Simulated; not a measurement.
# CO on CuPd (Skaergaardite) (110), part 4 of 4

The task, for CuPd (Skaergaardite): cut and relax a (110) slab, then find where and how strongly CO adsorbs.

DFT PBE+D3(BJ), scalar-relativistic, plane waves, PAW. The steps go on from the part before.

## (6) CO put at a bridge (Pd-Cu) site

File input.yaml:

```yaml
crystal:
  lattice:
    - [5.9361405659, 0.0, 0.0]
    - [0.0, 8.3949704964, 0.0]
    - [0.0, 0.0, 26.4462278723]
  atoms:
    - { symbol: Cu, position: [0.0, 0.25, 0.3214068956] }
    - { symbol: Cu, position: [0.0, 0.75, 0.3214068956] }
    - { symbol: Cu, position: [0.5, 0.25, 0.3214068956] }
    - { symbol: Cu, position: [0.5, 0.75, 0.3214068956] }
    - { symbol: Pd, position: [0.25, 0.5, 0.3214068956] }
    - { symbol: Pd, position: [0.25, 0.0, 0.3214068956] }
    - { symbol: Pd, position: [0.75, 0.5, 0.3214068956] }
    - { symbol: Pd, position: [0.75, 0.0, 0.3214068956] }
    - { symbol: Cu, position: [0.0, 0.5, 0.4007657605] }
    - { symbol: Cu, position: [0.0, 0.0, 0.4007657605] }
    - { symbol: Cu, position: [0.5, 0.5, 0.4007657605] }
    - { symbol: Cu, position: [0.5, 0.0, 0.4007657605] }
    - { symbol: Pd, position: [0.25, 0.75, 0.4007657605] }
    - { symbol: Pd, position: [0.25, 0.25, 0.4007657605] }
    - { symbol: Pd, position: [0.75, 0.75, 0.4007657605] }
    - { symbol: Pd, position: [0.75, 0.25, 0.4007657605] }
    - { symbol: Cu, position: [0.0, 0.75, 0.4803722766] }
    - { symbol: Cu, position: [0.0, 0.25, 0.4803722766] }
    - { symbol: Cu, position: [0.5, 0.75, 0.4803722766] }
    - { symbol: Cu, position: [0.5, 0.25, 0.4803722766] }
    - { symbol: Pd, position: [0.25, 0.0, 0.4802991801] }
    - { symbol: Pd, position: [0.25, 0.5, 0.4802991801] }
    - { symbol: Pd, position: [0.75, 0.0, 0.4802991801] }
    - { symbol: Pd, position: [0.75, 0.5, 0.4802991801] }
    - { symbol: Cu, position: [0.0, 0.0, 0.5598303099] }
    - { symbol: Cu, position: [0.0, 0.5, 0.5598303099] }
    - { symbol: Cu, position: [0.5, 0.0, 0.5598303099] }
    - { symbol: Cu, position: [0.5, 0.5, 0.5598303099] }
    - { symbol: Pd, position: [0.25, 0.25, 0.5596445293] }
    - { symbol: Pd, position: [0.25, 0.75, 0.5596445293] }
    - { symbol: Pd, position: [0.75, 0.25, 0.5596445293] }
    - { symbol: Pd, position: [0.75, 0.75, 0.5596445293] }
    - { symbol: C, position: [-0.125, 0.125, 0.6278929466] }
    - { symbol: O, position: [-0.125, 0.125, 0.671377409] }
basis:
  ecutwfc: 420
kpoints:
  mp_grid: { grid: [5, 4, 1] }
hamiltonian:
  xc: pbe
  dispersion: d3bj
scf:
  occupations: { method: gaussian, width: 0.1 }
output:
  forces: true
  eigenvalues: true
  write_density: true
  write_potential: true
  elf: true
  volumetric_format: npy
relax:
  adjacent_minimum: "off"
  f_tol: 0.03
  max_steps: 70
  constraints: [{ sites: [0, 1, 2, 3, 4, 5, 6, 7, 8, 9, 10, 11, 12, 13, 14, 15] }]
efield:
  axis: 3
  dipole_correction: true
```

Command:

```
$ dft run input.yaml --threads 8 --pin off --max-ram 22528MiB --backend cpu --events-out ev --progress --plain --runs-dir out
```

What it wrote:

```text
[... 129 lines left out ...]
SCF 9 converged in 8 iterations: F = -218396.555297 eV  dr2 = 2.55e-8
relax step   9: F+E_penalty+E_count = -218396.55529653 eV  Δ(F+E_penalty+E_count) = -1.428e-3 eV  max|allowed force component| = 1.057e-2 eV/Å  Δτ_max = 0.0291 Å  (8 SCF iters, accepted)
WARN: The output density's exchange-correlation potential varies sharply where the density is thin. Do not read a vacuum level from v_tot or v_xc, or from such a field of the output density. On a cell that repeats whose density bears no net charge and no dipole along the vacuum's axis use v_es (v_loc + v_h of the components); under efield.dipole_correction with no amplitude use v_es + v_field, which holds any external_charges[].barrier, or the levels of the report's work_function block, which leave it out; under a non-zero efield.amplitude the vacuum is tilted and has no level; on a cell that repeats and bears such a dipole with no correction it is tilted too, and efield.dipole_correction with no amplitude gives each side of its ramp a level where efield: is served; in a cell that repeats whose density bears a net charge (total_charge, or a fill off its count) it is curved and has none; of a slab under crystal.periodic whose density bears no net charge use v_es, which has a level on each side, short of where the two are joined; of another it falls or rises all the way out and has none; of a slab beside external_charges read slab_vacuum_level instead, which it has where they leave it neutral. The grid or the basis barely resolves most such structure, and the values can differ between equally converged runs; as a rule a tighter scf.convergence.dr2_threshold does not remove it. Where the density itself ripples (under the LDA too) a higher basis.ecutwfc lessens it. The files hold the spikes' plane waves up to the density's cutoff. Files: v_tot_of_output_density and the like, and their columns of v_z.tsv (output.write_potential); v_xc_of_output_density and the like, and their columns of v_comp_z.tsv (output.write_potential_components). Measured: with its Gaussian average of σ = 0.25 Å subtracted twice, the exchange-correlation potential is over 0.1 eV at 3 of the grid points where the equally averaged density (valence and model cores) is under 1e-3 e/Å³, and 0.118 eV at the most among them, at an averaged density of 7.6e-8 e/Å³. The input density's (outcome.potential() and, of a run that writes arrays, v_tot and v_xc) is over 0.1 eV, so measured, at 452 points of its own thin density, 0.154 eV at the most. See output.write_potential in the manual, Limitations
SCF converged after 8 iterations
Free energy (F): -218396.555297 eV
Harris-Foulkes:  -218396.555296 eV  (|F-HF|=3.04e-7)
Internal energy: -218396.470262 eV  (E = F + TS)
E sigma→0 (E₀):  -218396.512779 eV
Entropy (-TS):   -0.085034 eV (-2.501 meV/atom)
Fermi energy:    2.436697 eV
Dipole field:    D = -0.017345 V/Å  (p = -0.126328 e·Å, saw-weighted, corrected)
Work function:   Φ+ = 5.5164 eV   Φ− = 5.0577 eV
Levels:          The Fermi level and band energies are counted from a zero that moves with the ramp; work functions are not
--- Per-component energies (eV) ---
  E_band       = -17001.039716
  E_kinetic    = 13295.513801
  E_local      = -1435495.501853  (includes V_loc(G=0)·N_el)
  E_nonlocal   = 9843.823060
  E_hartree    = 706685.189708
  E_xc         = -4239.812490
  E_vxc        = -5369.376562  (∫ρ·V_xc dr)
  E_paw        = -86916.709159  (= ΣΔE_a)
  E_vpaw       = -12631.478481  (= ΣTr[D̂ρ^β])
  E_aug_tail   = 0.009762  (compensation charges beyond the density's cutoff)
  E_efield     = 0.001096  (sawtooth field / dipole correction)
  E_vefield    = -14.450923  (∫n·V_field dr)
  E_ewald      = 578446.102343
  E_disp       = -15.086531  (pairwise vdW)
  E_smearing   = -0.085034  (= −TS)
  E_closure    = 0.000000  (closes the sum)
  Σ components = -218396.555297   (vs F -218396.555297, Δ=0.00e0)
--- Forces (eV/Å), atoms counted from 1 ---
  atom   1  Cu    -0.00002415    -0.00263977    -0.09019061
  atom   2  Cu    -0.00002632     0.00972992    -0.06793078
  atom   3  Cu     0.00003661     0.00394424     0.00137595
  atom   4  Cu     0.00003763     0.00006206    -0.02690873
  atom   5  Pd    -0.02611846    -0.00555184     0.02961287
  atom   6  Pd    -0.03934689     0.00369745     0.02031925
  atom   7  Pd     0.02611250    -0.00562742     0.02937208
  atom   8  Pd     0.03942211     0.00365785     0.02041327
  atom   9  Cu     0.00285882    -0.00978385    -0.01799310
  atom  10  Cu    -0.00222722     0.01035522    -0.04424829
  atom  11  Cu    -0.00251625     0.00643109    -0.06516446
  atom  12  Cu     0.00281970     0.01232150    -0.04668666
  atom  13  Pd     0.01664472    -0.00794902     0.02127300
  atom  14  Pd     0.01940425    -0.01225259     0.10974873
  atom  15  Pd    -0.01617291    -0.00582644     0.02192971
  atom  16  Pd    -0.01905647    -0.01388599     0.10986682
  atom  17  Cu     0.00196462    -0.00024792    -0.00440373
  atom  18  Cu     0.00096160     0.00284661     0.00248742
  atom  19  Cu    -0.00204390     0.00032619    -0.00210704
  atom  20  Cu     0.00002789     0.00170620     0.00016526
  atom  21  Pd     0.00286480     0.00377553     0.00089038
  atom  22  Pd     0.00165284    -0.00263002    -0.00032623
  atom  23  Pd    -0.00301959     0.00157029    -0.00365817
  atom  24  Pd    -0.00132620    -0.00305326     0.00258874
  atom  25  Cu    -0.00120912    -0.00121947    -0.00837314
  atom  26  Cu    -0.00012584    -0.00148933    -0.00074957
  atom  27  Cu    -0.00001531     0.00210117    -0.00207061
  atom  28  Cu     0.00038505    -0.00255339    -0.00103197
  atom  29  Pd     0.00169517     0.00274791    -0.00428660
  atom  30  Pd    -0.00025642    -0.00091210    -0.00124779
  atom  31  Pd    -0.00262890     0.00485402    -0.00146282
  atom  32  Pd    -0.00051172    -0.00355613     0.01057055
  atom  33  C      0.00293069     0.00445578     0.00227261
  atom  34  O     -0.00313684     0.00444448     0.00583293
  max |Σ_I F_I| component: 1.51e-4 eV/Å
--- Band table (eV; the first three rows and the last of 11) ---
  k-point 0: bands = ["-109.6141", "-109.3484", "-109.2734", "-109.2674", "-109.2501", "-109.2400", "-109.2359", "-109.2217", "-109.1871", "-109.1351", "-109.1242", "-109.1064", "-109.0794", "-109.0747", "-109.0718", "-109.0616", "-81.7595", "-81.7525", "-81.3721", "-81.3656", "-81.3502", "-81.3437", "-81.3231", "-81.3167", "-81.3122", "-81.3057", "-81.0492", "-81.0426", "-81.0002", "-80.9945", "-80.9938", "-80.9880", "-67.1522", "-66.9375", "-66.8977", "-66.7415", "-66.7236", "-66.7224", "-66.6613", "-66.6560", "-66.6502", "-66.6500", "-66.6495", "-66.6457", "-66.6449", "-66.6399", "-66.6300", "-66.6283", "-66.6242", "-66.6203", "-66.6172", "-66.6163", "-66.6089", "-66.6057", "-66.5963", "-66.5950", "-66.5891", "-66.5825", "-66.5797", "-66.5759", "-66.5695", "-66.5567", "-66.5451", "-66.5355", "-66.5343", "-66.5251", "-66.5154", "-66.4951", "-66.4949", "-66.4737", "-66.4643", "-66.4612", "-66.4596", "-66.4571", "-66.4530", "-66.4038", "-66.4028", "-66.3778", "-66.3681", "-66.3503", "-47.7819", "-47.7153", "-47.4550", "-47.4349", "-47.3330", "-47.2985", "-47.1615", "-47.1434", "-47.1382", "-47.1291", "-47.1243", "-47.1193", "-47.1179", "-47.1125", "-47.1077", "-47.1042", "-47.1000", "-47.0977", "-47.0693", "-47.0616", "-47.0594", "-47.0594", "-47.0531", "-47.0526", "-47.0485", "-47.0470", "-47.0436", "-47.0322", "-47.0096", "-47.0069", "-46.8705", "-46.8575", "-46.8505", "-46.8241", "-46.8208", "-46.8182", "-46.8172", "-46.8123", "-46.8088", "-46.7726", "-46.7277", "-46.7218", "-46.7208", "-46.7118", "-46.6530", "-46.6450", "-46.6445", "-46.6365", "-20.4091", "-7.5856", "-4.9686", "-4.4892", "-4.0779", "-4.0692", "-3.5899", "-2.9525", "-2.9223", "-2.6225", "-2.5795", "-2.5501", "-2.4661", "-2.0447", "-1.9976", "-1.9721", "-1.9424", "-1.8975", "-1.8905", "-1.8501", "-1.8071", "-1.7943", "-1.7885", "-1.7205", "-1.7044", "-1.5612", "-1.4882", "-1.4104", "-1.4033", "-1.3772", "-1.3690", "-1.3282", "-1.2603", "-1.2076", "-1.1594", "-1.1378", "-1.1180", "-1.0615", "-0.9949", "-0.9709", "-0.9245", "-0.9091", "-0.9028", "-0.9008", "-0.8987", "-0.7956", "-0.7524", "-0.7495", "-0.7011", "-0.6911", "-0.6619", "-0.6419", "-0.6002", "-0.5848", "-0.5708", "-0.5172", "-0.3924", "-0.3544", "-0.3109", "-0.2839", "-0.2721", "-0.2704", "-0.2444", "-0.2374", "-0.1659", "-0.1136", "-0.1005", "-0.0756", "-0.0393", "-0.0196", "0.0115", "0.0133", "0.0493", "0.0836", "0.1314", "0.1723", "0.2378", "0.2570", "0.2661", "0.2958", "0.3486", "0.3615", "0.3773", "0.3984", "0.4047", "0.4075", "0.4196", "0.4424", "0.4589", "0.4790", "0.5091", "0.5265", "0.5651", "0.5779", "0.5920", "0.6224", "0.6832", "0.7001", "0.7080", "0.7550", "0.7564", "0.8059", "0.8415", "0.8622", "0.9061", "0.9254", "0.9539", "0.9798", "1.0041", "1.0062", "1.0301", "1.0324", "1.0586", "1.0624", "1.0802", "1.1014", "1.1214", "1.1350", "1.1685", "1.1759", "1.1823", "1.2149", "1.2278", "1.2356", "1.2546", "1.2760", "1.2840", "1.3102", "1.3105", "1.3378", "1.3659", "1.3697", "1.3845", "1.4002", "1.4109", "1.4116", "1.4381", "1.4474", "1.4707", "1.4850", "1.5141", "1.5195", "1.5838", "1.6122", "1.6123", "1.6460", "1.6967", "1.7125", "1.7302", "1.7620", "1.7773", "1.8337", "1.8915", "1.9117", "1.9561", "2.0354", "2.0703", "2.0860", "2.1244", "2.1497", "2.1552", "2.1916", "2.2119", "2.2380", "2.2434", "2.2641", "2.3022", "2.3542", "2.3642", "2.4026", "2.4273", "2.4804", "2.6313", "2.7972", "3.2221", "3.3434", "3.4470", "3.6608", "3.7249", "3.8665", "3.8890", "3.9509", "4.0242", "4.1717", "4.3604", "4.6775", "4.7124", "4.7412", "4.7709", "5.0563", "5.1044", "5.2035", "5.6581", "6.2267", "6.3499", "6.8497", "7.2499", "7.3644", "7.3748", "7.6403", "7.8628", "8.0813", "8.1140", "8.1948", "8.2893", "8.7065", "8.8656", "9.3534", "9.3690", "9.4092", "9.4289", "9.5112", "9.7496", "9.7792", "9.7868", "9.9510", "10.0470", "10.1245", "10.1268", "10.2733", "10.3176", "10.4156", "10.4490", "10.5126", "10.5756", "10.5808", "10.7517", "10.7738", "10.9152", "11.0293", "11.1888", "11.2073", "11.3643", "11.5503"]
[... 3 lines left out ...]
--- Relaxed structure (9 steps of the walk, 9 accepted, 0 SCFs on fresh bases) ---
  F+E_penalty+E_count = -218396.55529653 eV   max|allowed force component| = 1.057e-2 eV/Å
  atoms:
    - { symbol: Cu, position: [0.0, 0.24999999999999997, 0.3214068956] }
    - { symbol: Cu, position: [0.0, 0.7499999999999999, 0.3214068956] }
    - { symbol: Cu, position: [0.5, 0.24999999999999997, 0.3214068956] }
    - { symbol: Cu, position: [0.5, 0.7499999999999999, 0.3214068956] }
    - { symbol: Pd, position: [0.25, 0.49999999999999994, 0.3214068956] }
    - { symbol: Pd, position: [0.25, 0.0, 0.3214068956] }
    - { symbol: Pd, position: [0.75, 0.49999999999999994, 0.3214068956] }
    - { symbol: Pd, position: [0.75, 0.0, 0.3214068956] }
    - { symbol: Cu, position: [0.0, 0.49999999999999994, 0.4007657605] }
    - { symbol: Cu, position: [0.0, 0.0, 0.4007657605] }
    - { symbol: Cu, position: [0.5, 0.49999999999999994, 0.4007657605] }
    - { symbol: Cu, position: [0.5, 0.0, 0.4007657605] }
    - { symbol: Pd, position: [0.25, 0.7499999999999999, 0.4007657605] }
    - { symbol: Pd, position: [0.25, 0.24999999999999997, 0.4007657605] }
    - { symbol: Pd, position: [0.75, 0.7499999999999999, 0.4007657605] }
    - { symbol: Pd, position: [0.75, 0.24999999999999997, 0.4007657605] }
    - { symbol: Cu, position: [3.7772657042611104e-5, 0.7484090743548434, 0.48021662887070893] }
    - { symbol: Cu, position: [2.8474321253431835e-5, 0.25031733864806915, 0.4802805930160422] }
    - { symbol: Cu, position: [0.5000097476345629, 0.7497226878800326, 0.4801795358015349] }
    - { symbol: Cu, position: [0.5000044647538293, 0.24830284837625147, 0.4813199792100501] }
    - { symbol: Pd, position: [0.2483869222068903, -0.0003308449357519843, 0.48039979185870824] }
    - { symbol: Pd, position: [0.25068959933521257, 0.4983580843028078, 0.48044538192710756] }
    - { symbol: Pd, position: [0.7516577701082339, -0.00027640221426044546, 0.4804556253164954] }
    - { symbol: Pd, position: [0.7493421729219891, 0.4983487828548401, 0.4803825428179187] }
    - { symbol: Cu, position: [0.0004367438809763703, -0.0022935633497579845, 0.561707519617351] }
    - { symbol: Cu, position: [-0.0003187987981989956, 0.5037906070450069, 0.560012481471368] }
    - { symbol: Cu, position: [0.49972810680861884, 0.00015273936357486655, 0.5592930570583001] }
    - { symbol: Cu, position: [0.5003855503564449, 0.5008482420246388, 0.5598052753523313] }
    - { symbol: Pd, position: [0.24776252429257048, 0.2512419452089083, 0.5622449726417679] }
    - { symbol: Pd, position: [0.2511329763903981, 0.750355716866098, 0.559050130869554] }
    - { symbol: Pd, position: [0.7523608410319322, 0.25087988636557296, 0.5622392337874449] }
    - { symbol: Pd, position: [0.7489805738757844, 0.7507155379683654, 0.5589730910107237] }
    - { symbol: C, position: [9.95331706543916e-5, 0.1876760369665817, 0.6122144507100797] }
    - { symbol: O, position: [0.0004016906078964931, 0.17986154110992641, 0.6567523517322226] }
```

Run time: 9.1 min. Hardware: 8 threads of AMD EPYC 9R45 (Zen 5), shared host; peak memory 16 GiB.

The relaxation lowered the energy by 0.684 eV over 9 steps; the largest move was 1.00 Å.

From the log: work function 5.52 eV (top face), 5.06 eV (bottom face); dipole along +c -0.126 e·Å per cell.

Plane-averaged electrostatic potential energy of an electron across the slab, counted from the Fermi level:

(z (Å), V (eV)): (2.64, 5.06), (2.94, 5.06), (3.53, 5.06), (3.82, 5.06), (4.41, 5.06), (4.70, 5.06), (5.29, 5.05), (5.58, 5.04), (5.88, 5.02), (6.46, 4.86), (6.76, 4.62), (7.35, 2.90), (7.64, -0.13), (8.23, -14.36), (8.52, -17.06), (8.82, -13.47), (9.40, -0.35), (9.70, -0.44), (10.28, -13.67), (10.58, -17.15), (11.17, -7.40), (11.46, -0.96), (11.75, -0.06), (12.34, -12.59), (12.64, -17.02), (13.22, -8.82), (13.52, -1.79), (14.10, -3.68), (14.40, -11.23), (14.69, -16.61), (15.28, -10.44), (15.57, -3.00), (16.16, 1.76), (16.46, 2.85), (17.04, 3.82), (17.34, 3.73), (17.63, 4.18), (18.22, 5.38), (18.51, 5.47), (19.10, 5.51), (19.39, 5.51), (19.98, 5.52), (20.28, 5.52), (20.57, 5.52), (21.16, 5.52), (21.45, 5.52), (22.04, 5.52), (22.33, 5.52), (22.92, 5.52), (23.21, 5.52)

Density in a lattice plane of the grid's cell (edges 8.39 and 26.45 Å, at 0.000 of the third edge), which holds Cu and C and O.

Ten even steps from '0' (0.00 e/Å³) to '9' (65.69 e/Å³):
```
00000000
00000000
00000000
00000000
00000000
00000000
00000000
00000000
40005000
00100010
00000000
90009000
00000000
00000000
00000000
00000000
00000000
00000000
00000000
00000000
```
Columns run along the first of these edges and rows up along the second, over one cell in 8 and 20 even steps from the bottom left corner. Atoms in the plane (fractional): Cu at (0.25, 0.32), Cu at (0.75, 0.32), Cu at (0.50, 0.40), Cu at (0.00, 0.40), Cu at (0.75, 0.48), Cu at (0.25, 0.48), Cu at (1.00, 0.56), Cu at (0.50, 0.56), C at (0.19, 0.61), O at (0.18, 0.66).

ELF in the same plane.

Values, 12 rows by 6 columns:
```
0.00 0.00 0.00 0.00 0.00 0.00
0.00 0.00 0.00 0.00 0.00 0.00
0.00 0.00 0.00 0.00 0.00 0.00
0.15 0.71 0.33 0.00 0.01 0.00
0.31 0.71 0.22 0.28 0.23 0.24
0.21 0.17 0.17 0.20 0.17 0.17
0.51 0.22 0.22 0.51 0.22 0.22
0.21 0.19 0.19 0.21 0.19 0.19
0.06 0.08 0.08 0.05 0.08 0.08
0.00 0.00 0.00 0.00 0.00 0.00
0.00 0.00 0.00 0.00 0.00 0.00
0.00 0.00 0.00 0.00 0.00 0.00
```
Columns run along the first of these edges and rows up along the second, over one cell in 6 and 12 even steps from the bottom left corner. Atoms in the plane (fractional): Cu at (0.25, 0.32), Cu at (0.75, 0.32), Cu at (0.50, 0.40), Cu at (0.00, 0.40), Cu at (0.75, 0.48), Cu at (0.25, 0.48), Cu at (1.00, 0.56), Cu at (0.50, 0.56), C at (0.19, 0.61), O at (0.18, 0.66).

Both are smooth fields of the valence electrons: close to the nuclei they are not physical.

Maxima of ELF outside the ion cores: 0.89 beside O, off the lines to its neighbours, 0.5 Å from O; 0.85 on the C–O line, 0.5 Å from C; 0.83 in the shell around C, 0.6 Å from C.

## (7) Adsorption of CO: the sites compared

E_ads = E(slab + CO) − E(slab) − E(free CO), negative where bound. The free CO was computed alone in a box, spin-polarised where it has unpaired electrons: -816.620 eV. Places are fractions of a and b; there is one adsorbate per 49.8 Å². Heights count from the highest slab atom, and bonded means within 1.25 times the sum of covalent radii.

```csv
start,ends at,E_ads (eV),height (Å),shortest contact (Å),"Δφ, top (eV)",Δ dipole (e·Å),in one piece
"top (Cu) at (0.00, 0.00)","(0.00, 0.00), 1 bonded",-1.17,1.79,C–Cu 1.81,-0.03,+0.001,yes
"hollow (nearest Pd) at (0.00, 0.17)","(0.00, 0.19), 3 bonded",-2.04,1.32,C–Pd 2.05,+0.46,-0.126,yes
"bridge (Pd-Cu) at (0.87, 0.12)","(0.00, 0.19), 3 bonded",-2.04,1.32,C–Pd 2.05,+0.46,-0.126,yes
```

## (8) Results

What follows sums up all 4 parts.

| quantity | value |
| --- | --- |
| clean slab: work function | 5.06 eV |
| CO: lowest end | E_ads -2.04 eV, from the hollow (nearest Pd) start, 3 bonded, 1.32 Å high |

In words: CO binds with 2.04 eV at best, a strong chemical bond; the ends span 0.87 eV. It raises the work function by 0.46 eV, as a dipole layer with its negative end outwards does. A start on a symmetric site keeps its symmetry, so an end may be a saddle point and not a minimum. Spin polarisation is off in the runs that give these values; a magnetic solution could lie lower.
